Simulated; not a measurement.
# TiCo2: tests of the settings, part 3 of 4

Aim, for TiCo2: test the length of the Broyden history.

DFT r2SCAN, scalar-relativistic, plane waves, PAW. Earlier steps stand in the parts before.

## Step 5: Length of the Broyden history: 5

Input file input.yaml:

```yaml
crystal:
  lattice:
    - [0.0, 3.352, 3.352]
    - [3.352, 0.0, 3.352]
    - [3.352, 3.352, 0.0]
  atoms:
    - { symbol: Ti, position: [0.5, 0.5, 0.5], spin: -0.73 }
    - { symbol: Ti, position: [0.75, 0.75, 0.75], spin: -0.73 }
    - { symbol: Co, position: [0.125, 0.125, 0.125], spin: 1.71 }
    - { symbol: Co, position: [0.625, 0.125, 0.125], spin: 1.71 }
    - { symbol: Co, position: [0.125, 0.125, 0.625], spin: 1.71 }
    - { symbol: Co, position: [0.125, 0.625, 0.125], spin: 1.71 }
basis:
  ecutwfc: 500
kpoints:
  mp_grid: { grid: [10, 10, 10] }
hamiltonian:
  xc: r2scan
scf:
  occupations: { method: gaussian, width: 0.1 }
  mixing: { ndim: 5, algorithm: broyden }
  max_iter: 120
  lower_state_search: "off"
  initial_density: { chi_scale: 0, normalization: atom }
output:
  forces: true
  stress: true
  eigenvalues: true
  populations: true
magnetization:
  spin_polarized: true
```

Command:

```console
> dft run input.yaml --threads 1 --pin off --max-ram 2560MiB --backend cpu --events-out ev --progress --plain --runs-dir out
```

The log of the run:

```text
Warning: RAYON_NUM_THREADS=1 ignored (pool sized by the plan → 1); use --threads N
Engine: dft, x86_64-unknown-linux-gnu
Pseudopotentials: kind: paw
Pseudopotential: Ti, paw, valence charge 12, recommended cutoff 500 eV (meta_gga), Ti.paw
Pseudopotential: Co, paw, valence charge 17, recommended cutoff 500 eV (meta_gga), Co.paw
Functional definition: r2SCAN
  parameter k0 = 0.174
  parameter k1 = 0.065
  parameter a1 = 4.9479
  exchange = r2scan_x(k0 = k0, k1 = k1, a1 = a1)
  correlation = r2scan_c
Crystal: 6 atoms, lattice volume = 75.326 Å³
Basis set: ecut = 500 eV, 1917 PW (Γ), exchange–correlation on 144×144×144 points (64 copies of the dense FFT grid, shifted against one another)
Bands: 61, of which v1, the nominal top of the filled ones, is band 46 counted from 1 (45 counted from 0)
Symmetry: 48 space group operations
Space group: Fd-3m (ITA 227), of the structure as read, at distance tolerance 4.2e-5 Å
Magnetic group: BNS 227.128 (UNI 1630), of the structure as read, at distance tolerance 4.2e-5 Å
k-points: 47 of 1000
Non-local potential: Ti, projectors of the file, l = 0: 3, l = 1: 2, l = 2: 3, l = 3: 1
Non-local potential: Co, projectors of the file, l = 0: 3, l = 1: 2, l = 2: 3, l = 3: 1
PAW form: soft (Blöchl's): semilocal exchange-correlation on the pseudo side does not see the compensation charge
PAW frozen core: Ti, regenerated for the run's functional (the file was generated under x = pbe(κ = 0.804, μ = 0.2195149727645171), c = pbe(β = 0.06672455060314922))
PAW frozen core: Co, regenerated for the run's functional (the file was generated under x = pbe(κ = 0.804, μ = 0.2195149727645171), c = pbe(β = 0.06672455060314922))
PAW one-centre angular grid: Ti, 590 points (default); XC on 160 Gauss nodes
PAW one-centre angular grid: Co, 590 points (default); XC on 160 Gauss nodes
Initial density: superposition of atomic densities (neutral atoms: chi_scale 0, normalization atom)
Starting moments: Σ|m| = 8.3 μB on 6 of 6 sites
Initial wavefunctions: pseudopotential atomic-orbital guess
Functional: x = r2scan, c = r2scan; τ floored in thin density (d = 2e-4 eV/Å³)
SCF iter   1: F=-25504.224457 eV  HF=-25539.401296 eV  |F-HF|=3.52e1  |Δ(HF+E_count)|=         —  Δρ=1.46e-1 (↑4.22e-2 ↓1.46e-1)  dr2=3.96e1  dr2_τ=4.32e-1  dr2_m=2.65e0  M=2.881 μB ∫|m|=4.669 μB  β_m=0.30  ethr=3.10e-3  ⟨swp⟩=4.8  Hψ=17207  notcnv=0  defer=37
preconditioner: auto → Kerker (q_TF=auto, 2.821 Å⁻¹)  [metal: Δε(μ)=0.002 eV  Ē_g=6.650 eV  σ=0.100 eV  W_gap=0.01  n_scr=26 (ndim 5)  ℏωp=28.4 eV  f_vac=0.000  D(μ)=7.31/eV (n_scr^D=88)]
spin=Collinear: Kerker preconditioning applied to the charge; magnetization (m = ρ↑ − ρ↓) channel mixes plain (no charge-response kernel on spin).
SCF iter   2: F=-25531.714300 eV  HF=-25536.582365 eV  |F-HF|=4.87e0  |Δ(HF+E_count)|=    2.82e0  Δρ=7.34e-2 (↑5.82e-2 ↓7.34e-2)  dr2=6.60e0  dr2_τ=9.65e-2  dr2_m=1.46e-1  M=4.073 μB ∫|m|=6.819 μB  β_m=1.00  ethr=3.10e-3  ⟨swp⟩=3.0  Hψ=10807  notcnv=0  defer=727  κ⁻¹=1.0e0(r=1)
SCF iter   3: F=-25532.965920 eV  HF=-25536.441309 eV  |F-HF|=3.48e0  |Δ(HF+E_count)|=   1.41e-1  Δρ=3.06e-2 (↑1.95e-2 ↓3.06e-2)  dr2=4.24e0  dr2_τ=5.96e-2  dr2_m=7.28e-2  M=3.475 μB ∫|m|=6.513 μB  β_m=0.30  ethr=3.10e-3  ⟨swp⟩=2.4  Hψ=8689  notcnv=0  defer=679  κ⁻¹=8.1e-3(r=2)
SCF iter   4: F=-25532.737131 eV  HF=-25536.280317 eV  |F-HF|=3.54e0  |Δ(HF+E_count)|=   1.61e-1  Δρ=5.74e-2 (↑1.67e-2 ↓5.74e-2)  dr2=4.28e0  dr2_τ=6.72e-2  dr2_m=3.57e-1  M=3.943 μB ∫|m|=7.893 μB  β_m=1.00  ethr=3.10e-3  ⟨swp⟩=3.1  Hψ=10027  notcnv=0  defer=618  κ⁻¹=8.6e-5(r=3)
SCF iter   5: F=-25531.697908 eV  HF=-25536.500069 eV  |F-HF|=4.80e0  |Δ(HF+E_count)|=   2.20e-1  Δρ=5.50e-2 (↑1.46e-2 ↓5.50e-2)  dr2=5.38e0  dr2_τ=4.99e-2  dr2_m=3.71e-1  M=3.375 μB ∫|m|=6.876 μB  β_m=0.30  ethr=3.10e-3  ⟨swp⟩=3.2  Hψ=10193  notcnv=0  defer=618  κ⁻¹=6.4e-5(r=4)
SCF iter   6: F=-25536.255384 eV  HF=-25536.152854 eV  |F-HF|=1.03e-1  |Δ(HF+E_count)|=   3.47e-1  Δρ=4.92e-3 (↑4.92e-3 ↓2.61e-3)  dr2=1.19e-2  dr2_τ=2.20e-2  dr2_m=4.20e-3  M=3.692 μB ∫|m|=7.668 μB  β_m=1.00  ethr=3.10e-3  ⟨swp⟩=2.1  Hψ=7725  notcnv=0  defer=628  κ⁻¹=5.0e-6(r=5)
SCF iter   7: F=-25536.190239 eV  HF=-25536.232677 eV  |F-HF|=4.24e-2  |Δ(HF+E_count)|=   7.98e-2  Δρ=1.16e-2 (↑2.25e-3 ↓1.16e-2)  dr2=1.15e-1  dr2_τ=8.03e-4  dr2_m=2.57e-2  M=3.764 μB ∫|m|=7.966 μB  β_m=1.00  ethr=1.29e-5  ⟨swp⟩=2.0  Hψ=10694  notcnv=0  defer=649  κ⁻¹=3.4e-6(r=5)
SCF iter   8: F=-25536.205516 eV  HF=-25536.249342 eV  |F-HF|=4.38e-2  |Δ(HF+E_count)|=   1.67e-2  Δρ=8.93e-3 (↑2.63e-3 ↓8.93e-3)  dr2=1.10e-1  dr2_τ=8.47e-4  dr2_m=8.55e-3  M=3.810 μB ∫|m|=8.131 μB  β_m=1.00  ethr=1.29e-5  ⟨swp⟩=2.0  Hψ=7319  notcnv=0  defer=632  κ⁻¹=7.0e-7(r=5)
SCF iter   9: F=-25536.295320 eV  HF=-25536.263599 eV  |F-HF|=3.17e-2  |Δ(HF+E_count)|=   1.43e-2  Δρ=2.94e-3 (↑1.52e-3 ↓2.94e-3)  dr2=1.25e-2  dr2_τ=3.30e-4  dr2_m=1.15e-3  M=3.821 μB ∫|m|=8.177 μB  β_m=1.00  ethr=1.29e-5  ⟨swp⟩=2.0  Hψ=8886  notcnv=0  defer=632  κ⁻¹=7.7e-8(r=5)
SCF iter  10: F=-25536.307808 eV  HF=-25536.283497 eV  |F-HF|=2.43e-2  |Δ(HF+E_count)|=   1.99e-2  Δρ=2.98e-3 (↑1.39e-3 ↓2.98e-3)  dr2=5.33e-3  dr2_τ=4.77e-5  dr2_m=1.43e-3  M=3.848 μB ∫|m|=8.227 μB  β_m=1.00  ethr=1.29e-5  ⟨swp⟩=2.0  Hψ=6967  notcnv=0  defer=632  κ⁻¹=1.1e-6(r=5)
SCF iter  11: F=-25536.197136 eV  HF=-25536.299941 eV  |F-HF|=1.03e-1  |Δ(HF+E_count)|=   1.64e-2  Δρ=1.01e-2 (↑3.77e-3 ↓1.01e-2)  dr2=1.44e-1  dr2_τ=6.42e-4  dr2_m=1.00e-2  M=3.926 μB ∫|m|=8.392 μB  β_m=1.00  ethr=5.80e-6  ⟨swp⟩=2.0  Hψ=7619  notcnv=0  defer=632  κ⁻¹=1.4e-5(r=5)
SCF iter  12: F=-25536.319640 eV  HF=-25536.302375 eV  |F-HF|=1.73e-2  |Δ(HF+E_count)|=   2.43e-3  Δρ=1.63e-3 (↑1.34e-3 ↓1.63e-3)  dr2=2.81e-3  dr2_τ=5.45e-4  dr2_m=5.38e-4  M=3.925 μB ∫|m|=8.362 μB  β_m=0.30  ethr=5.80e-6  ⟨swp⟩=2.0  Hψ=8001  notcnv=0  defer=625  κ⁻¹=1.0e-5(r=5)
SCF iter  13: F=-25536.319944 eV  HF=-25536.313380 eV  |F-HF|=6.56e-3  |Δ(HF+E_count)|=   1.10e-2  Δρ=2.73e-3 (↑1.04e-3 ↓2.73e-3)  dr2=7.01e-3  dr2_τ=4.50e-5  dr2_m=1.17e-3  M=3.957 μB ∫|m|=8.402 μB  β_m=1.20  ethr=3.06e-6  ⟨swp⟩=1.9  Hψ=7032  notcnv=0  defer=565
Mixer restart at iter 13: flushing history
spin-set hold released at iteration 13 (site moments contracting): the magnetisation degrees of freedom join the quasi-Newton model from the next iteration; the mixer history was flushed
SCF iter  14: F=-25536.327351 eV  HF=-25536.319020 eV  |F-HF|=8.33e-3  |Δ(HF+E_count)|=   5.64e-3  Δρ=1.85e-3 (↑1.23e-3 ↓1.85e-3)  dr2=2.51e-3  dr2_τ=4.64e-5  dr2_m=1.63e-4  M=3.964 μB ∫|m|=8.393 μB  β_m=1.20  ethr=3.06e-6  ⟨swp⟩=2.2  Hψ=8208  notcnv=0  defer=565  κ⁻¹=1.0e0(r=1)
SCF iter  15: F=-25536.330938 eV  HF=-25536.322802 eV  |F-HF|=8.14e-3  |Δ(HF+E_count)|=   3.78e-3  Δρ=1.83e-3 (↑1.01e-3 ↓1.83e-3)  dr2=1.21e-3  dr2_τ=1.73e-5  dr2_m=5.62e-4  M=3.993 μB ∫|m|=8.419 μB  β_m=1.20  ethr=2.73e-6  ⟨swp⟩=1.7  Hψ=6777  notcnv=0  defer=550  κ⁻¹=8.1e-3(r=2)
SCF iter  16: F=-25536.332506 eV  HF=-25536.325134 eV  |F-HF|=7.37e-3  |Δ(HF+E_count)|=   2.33e-3  Δρ=1.78e-3 (↑9.68e-4 ↓1.78e-3)  dr2=1.22e-3  dr2_τ=1.67e-5  dr2_m=4.61e-4  M=4.007 μB ∫|m|=8.427 μB  β_m=1.20  ethr=1.32e-6  ⟨swp⟩=1.6  Hψ=6087  notcnv=0  defer=550  κ⁻¹=3.0e-4(r=3)
SCF iter  17: F=-25536.339828 eV  HF=-25536.335469 eV  |F-HF|=4.36e-3  |Δ(HF+E_count)|=   1.03e-2  Δρ=1.35e-3 (↑8.85e-4 ↓1.35e-3)  dr2=6.40e-4  dr2_τ=1.37e-5  dr2_m=9.67e-5  M=4.070 μB ∫|m|=8.451 μB  β_m=1.20  ethr=1.32e-6  ⟨swp⟩=2.3  Hψ=10094  notcnv=0  defer=548  κ⁻¹=2.5e-5(r=4)
SCF iter  18: F=-25536.347353 eV  HF=-25536.346683 eV  |F-HF|=6.70e-4  |Δ(HF+E_count)|=   1.12e-2  Δρ=1.06e-3 (↑4.84e-4 ↓1.06e-3)  dr2=4.80e-4  dr2_τ=9.05e-6  dr2_m=3.19e-4  M=4.159 μB ∫|m|=8.453 μB  β_m=1.20  ethr=6.96e-7  ⟨swp⟩=2.9  Hψ=11309  notcnv=0  defer=548  κ⁻¹=9.1e-6(r=5)
SCF iter  19: F=-25536.347210 eV  HF=-25536.346717 eV  |F-HF|=4.93e-4  |Δ(HF+E_count)|=   3.43e-5  Δρ=6.12e-4 (↑3.71e-4 ↓6.12e-4)  dr2=7.78e-5  dr2_τ=4.10e-6  dr2_m=8.01e-5  M=4.133 μB ∫|m|=8.435 μB  β_m=1.20  ethr=5.22e-7  ⟨swp⟩=2.0  Hψ=10013  notcnv=0  defer=543  κ⁻¹=1.0e-4(r=5)
SCF iter  20: F=-25536.347635 eV  HF=-25536.347178 eV  |F-HF|=4.57e-4  |Δ(HF+E_count)|=   4.61e-4  Δρ=8.63e-4 (↑3.29e-4 ↓8.63e-4)  dr2=3.94e-4  dr2_τ=2.32e-6  dr2_m=2.04e-4  M=4.155 μB ∫|m|=8.431 μB  β_m=1.20  ethr=8.45e-8  ⟨swp⟩=3.0  Hψ=10466  notcnv=0  defer=547  κ⁻¹=6.7e-4(r=5)
SCF iter  21: F=-25536.347394 eV  HF=-25536.346945 eV  |F-HF|=4.49e-4  |Δ(HF+E_count)|=   2.33e-4  Δρ=6.91e-4 (↑3.58e-4 ↓6.91e-4)  dr2=4.53e-5  dr2_τ=4.77e-6  dr2_m=1.47e-4  M=4.121 μB ∫|m|=8.394 μB  β_m=1.20  ethr=8.45e-8  ⟨swp⟩=3.0  Hψ=11057  notcnv=0  defer=540  κ⁻¹=1.1e-3(r=5)
SCF iter  22: F=-25536.347397 eV  HF=-25536.346827 eV  |F-HF|=5.70e-4  |Δ(HF+E_count)|=   1.18e-4  Δρ=8.19e-4 (↑3.77e-4 ↓8.19e-4)  dr2=1.02e-4  dr2_τ=4.77e-6  dr2_m=2.09e-4  M=4.117 μB ∫|m|=8.365 μB  β_m=1.20  ethr=4.92e-8  ⟨swp⟩=2.1  Hψ=9763  notcnv=0  defer=527  κ⁻¹=4.3e-4(r=5)
SCF iter  23: F=-25536.348186 eV  HF=-25536.348152 eV  |F-HF|=3.37e-5  |Δ(HF+E_count)|=   1.33e-3  Δρ=1.14e-4 (↑5.77e-5 ↓1.14e-4)  dr2=4.77e-6  dr2_τ=1.55e-7  dr2_m=1.50e-6  M=4.136 μB ∫|m|=8.360 μB  β_m=1.20  ethr=4.92e-8  ⟨swp⟩=3.0  Hψ=10458  notcnv=0  defer=527  κ⁻¹=1.0e-4(r=5)
SCF iter  24: F=-25536.348231 eV  HF=-25536.348228 eV  |F-HF|=2.74e-6  |Δ(HF+E_count)|=   7.64e-5  Δρ=7.05e-5 (↑7.05e-5 ↓4.38e-5)  dr2=9.24e-7  dr2_τ=4.17e-8  dr2_m=1.94e-6  M=4.139 μB ∫|m|=8.350 μB  β_m=1.20  ethr=5.18e-9  ⟨swp⟩=2.9  Hψ=10735  notcnv=0  defer=518  κ⁻¹=8.7e-5(r=5)
SCF iter  25: F=-25536.348231 eV  HF=-25536.348229 eV  |F-HF|=1.99e-6  |Δ(HF+E_count)|=   1.29e-7  Δρ=4.80e-5 (↑4.80e-5 ↓3.73e-5)  dr2=6.29e-7  dr2_τ=2.04e-8  dr2_m=9.49e-7  M=4.139 μB ∫|m|=8.350 μB  β_m=1.20  ethr=1.00e-9  ⟨swp⟩=2.0  Hψ=8520  notcnv=0  defer=518  κ⁻¹=4.6e-5(r=5)
SCF iter  26: F=-25536.348232 eV  HF=-25536.348232 eV  |F-HF|=1.22e-7  |Δ(HF+E_count)|=   3.35e-6  Δρ=2.20e-5 (↑1.85e-5 ↓2.20e-5)  dr2=5.23e-7  dr2_τ=9.37e-9  dr2_m=1.05e-8  M=4.138 μB ∫|m|=8.344 μB  β_m=1.20  ethr=6.83e-10  ⟨swp⟩=2.6  Hψ=9665  notcnv=0  defer=518  κ⁻¹=6.7e-5(r=5)
SCF iter  27: F=-25536.348232 eV  HF=-25536.348232 eV  |F-HF|=1.67e-7  |Δ(HF+E_count)|=   1.53e-7  Δρ=2.83e-5 (↑7.35e-6 ↓2.83e-5)  dr2=7.75e-7  dr2_τ=3.89e-9  dr2_m=9.60e-8  M=4.138 μB ∫|m|=8.346 μB  β_m=1.20  ethr=5.69e-10  ⟨swp⟩=2.0  Hψ=9405  notcnv=0  defer=518  κ⁻¹=3.4e-4(r=5)
SCF iter  28: F=-25536.348233 eV  HF=-25536.348233 eV  |F-HF|=6.45e-9  |Δ(HF+E_count)|=   7.77e-7  Δρ=6.82e-6 (↑6.14e-6 ↓6.82e-6)  dr2=8.60e-8  dr2_τ=6.34e-10  dr2_m=8.83e-10  M=4.137 μB ∫|m|=8.344 μB  ethr=1.09e-10  ⟨swp⟩=9.0  Hψ=25878  notcnv=0
SCF 1 converged in 28 iterations: F = -25536.348233 eV  dr2 = 8.60e-8
this state was not tested for a lower state beside it, because the mixer in use, unlike msr1, does not test its closes by its own steps (another_mixer; see scf.mixing.algorithm and scf.lower_state_search)
SCF converged after 28 iterations
Magnetization: 4.1375 μB (48.0687 up, 43.9313 down)
Absolute magnetization: 8.3453 μB (∫|ρ↑−ρ↓|, with the PAW one-centre terms)
Spin contamination: 1.2116 ħ² per cell (⟨S²⟩ above its minimum at these occupations)
Per-site moments (μB) at R_I (Å): [(-0.6650447775213179, 1.1464742744061027), (-0.6650447775213177, 1.1464742744061027), (1.5542119049631522, 0.9777165463466391), (1.5542119049631522, 0.9777165463466391), (1.5542119049631533, 0.9777165463466391), (1.554211904963153, 0.9777165463466391)]
Free energy (F): -25536.348233 eV
Harris-Foulkes:  -25536.348233 eV  (|F-HF|=6.45e-9)
Internal energy: -25536.327737 eV  (E = F + TS)
E sigma→0 (E₀):  -25536.337985 eV
Entropy (-TS):   -0.020496 eV (-3.416 meV/atom)
Fermi energy:    17.249713 eV
--- Per-component energies (eV) ---
  E_band       = -1452.062603
  E_kinetic    = 2367.432653
  E_local      = -14358.484071  (includes V_loc(G=0)·N_el)
  E_nonlocal   = 1827.350904
  E_hartree    = 6103.030211
  E_xc         = -820.306451
  E_vxc        = -1191.422807  (∫ρ·V_xc dr)
  E_paw        = -8202.775499  (= ΣΔE_a)
  E_vpaw       = -2380.710765  (= ΣTr[D̂ρ^β])
  E_aug_tail   = 0.000334  (compensation charges beyond the density's cutoff)
  E_vtau       = 77.745396  (kinetic-family band-sum trace: ∫τ·v_τ [+ j·A + Jᵃ·Aᵃ] dr)
  E_ewald      = -12450.888079
  E_core_change = -1.687739  (= ΣΔE_core)
  E_smearing   = -0.020496  (= −TS)
  E_closure    = 0.000000  (closes the sum)
  Σ components = -25536.348233   (vs F -25536.348233, Δ=0.00e0)
--- Forces (eV/Å), atoms counted from 1 ---
  atom   1  Ti    -0.00000000     0.00000000     0.00000000
  atom   2  Ti    -0.00000000    -0.00000000     0.00000000
  atom   3  Co     0.00000000    -0.00000000    -0.00000000
  atom   4  Co     0.00000000    -0.00000000    -0.00000000
  atom   5  Co     0.00000000    -0.00000000     0.00000000
  atom   6  Co     0.00000000    -0.00000000     0.00000000
  max |Σ_I F_I| component: 1.45e-18 eV/Å
--- Stress (GPa, compression-positive) ---
       -1.322231      -0.000000       0.000000
        0.000000      -1.322231       0.000000
       -0.000000       0.000000      -1.322231
  P = ⅓ Tr σ = -1.3222 GPa (-13.222 kbar)
--- Band table (eV; the first three rows and the last of 94) ---
  k-point 0 ↑: bands = ["-83.0244", "-82.9606", "-82.9606", "-82.9606", "-45.0329", "-44.8950", "-44.8950", "-44.8950", "-44.8533", "-44.8533", "-44.7033", "-44.7033", "-44.7033", "-44.5931", "-44.5931", "-44.5931", "-42.0171", "-41.9356", "-17.2485", "-17.2485", "-17.2485", "-17.0673", "-17.0673", "-17.0673", "8.5293", "11.4424", "12.0533", "12.0533", "12.0533", "12.8619", "12.8619", "12.8619", "13.1378", "13.1378", "14.7821", "14.7821", "14.8040", "14.8040", "14.8040", "15.1537", "15.1537", "15.1537", "15.9358", "15.9358", "16.4445", "16.4445", "16.4445", "16.5345", "16.5345", "16.5345", "18.1396", "18.1396", "18.1396", "18.2532", "19.9088", "19.9088", "22.9872", "22.9872", "22.9872", "25.0213", "25.0213"]
  k-point 1 ↑: bands = ["-83.0232", "-82.9618", "-82.9606", "-82.9606", "-45.0261", "-44.8931", "-44.8921", "-44.8921", "-44.8517", "-44.8517", "-44.7066", "-44.7066", "-44.7033", "-44.6024", "-44.5944", "-44.5944", "-42.0155", "-41.9371", "-17.2505", "-17.2505", "-17.2480", "-17.0684", "-17.0653", "-17.0653", "8.6445", "11.4913", "12.0626", "12.0875", "12.0875", "12.8319", "12.8901", "12.8901", "13.1610", "13.1610", "14.6894", "14.6894", "14.7848", "14.7848", "14.8001", "15.0388", "15.0899", "15.0899", "15.8727", "15.8727", "16.3279", "16.3279", "16.4039", "16.4445", "16.8725", "16.8725", "17.4618", "18.1063", "18.1063", "18.8930", "19.8907", "19.8907", "22.3693", "22.8837", "22.8837", "25.0904", "25.0904"]
  k-point 2 ↑: bands = ["-83.0199", "-82.9651", "-82.9606", "-82.9606", "-45.0079", "-44.8859", "-44.8850", "-44.8850", "-44.8456", "-44.8456", "-44.7167", "-44.7167", "-44.7033", "-44.6288", "-44.5976", "-44.5976", "-42.0108", "-41.9413", "-17.2556", "-17.2556", "-17.2474", "-17.0707", "-17.0601", "-17.0601", "8.9804", "11.6147", "12.0966", "12.1838", "12.1838", "12.7502", "12.9636", "12.9636", "13.2406", "13.2406", "14.4356", "14.4356", "14.7254", "14.7445", "14.7445", "14.7897", "14.9517", "14.9517", "15.6003", "15.6003", "15.8071", "16.4442", "16.6294", "16.6294", "17.0758", "17.2082", "17.2082", "18.0218", "18.0218", "19.4680", "19.8552", "19.8552", "21.3766", "22.5474", "22.5474", "24.8222", "24.8222"]
  k-point 46 ↓: bands = ["-80.5234", "-80.5234", "-80.4883", "-80.4883", "-42.7387", "-42.7387", "-42.4878", "-42.4878", "-42.3938", "-42.3938", "-42.3426", "-42.3426", "-42.3382", "-42.3382", "-42.2754", "-42.2754", "-42.2048", "-42.2048", "-18.0608", "-18.0608", "-17.9231", "-17.9231", "-17.7845", "-17.7845", "11.5441", "11.5441", "12.7269", "12.7269", "14.0587", "14.0587", "14.2557", "14.2557", "14.8181", "14.8181", "15.0834", "15.0834", "15.2470", "15.2470", "15.6265", "15.6265", "15.8245", "15.8245", "16.7029", "16.7029", "17.7810", "17.7810", "17.8458", "17.8458", "18.1075", "18.1075", "18.5079", "18.5079", "19.2374", "19.2374", "19.3098", "19.3098", "19.5462", "19.5462", "22.9902", "22.9902", "26.2649"]
--- Löwdin populations: 6 sites ---
  site symbol       q [e]    m [muB]
     0     Ti     11.8267    -0.8272
     1     Ti     11.8267    -0.8272
     2     Co     16.7685     1.5361
     3     Co     16.7685     1.5361
     4     Co     16.7685     1.5361
     5     Co     16.7685     1.5361
  spilling = 0.013833 (of n_electrons = 92.000000)
```

It took 2 min on 1 thread of Intel Xeon at 2.70GHz, shared host; peak memory 0.83 GiB.

Result: -4256.0563 eV/atom at zero smearing, pressure -1.32 GPa and no gap on the mesh. Site moments in spheres: Ti -0.67 (×2), Co +1.55 (×4) μB; cell moment 4.14 μB. The log warns that the state wasn't tested for a lower one.

[end of part 3 of 4]
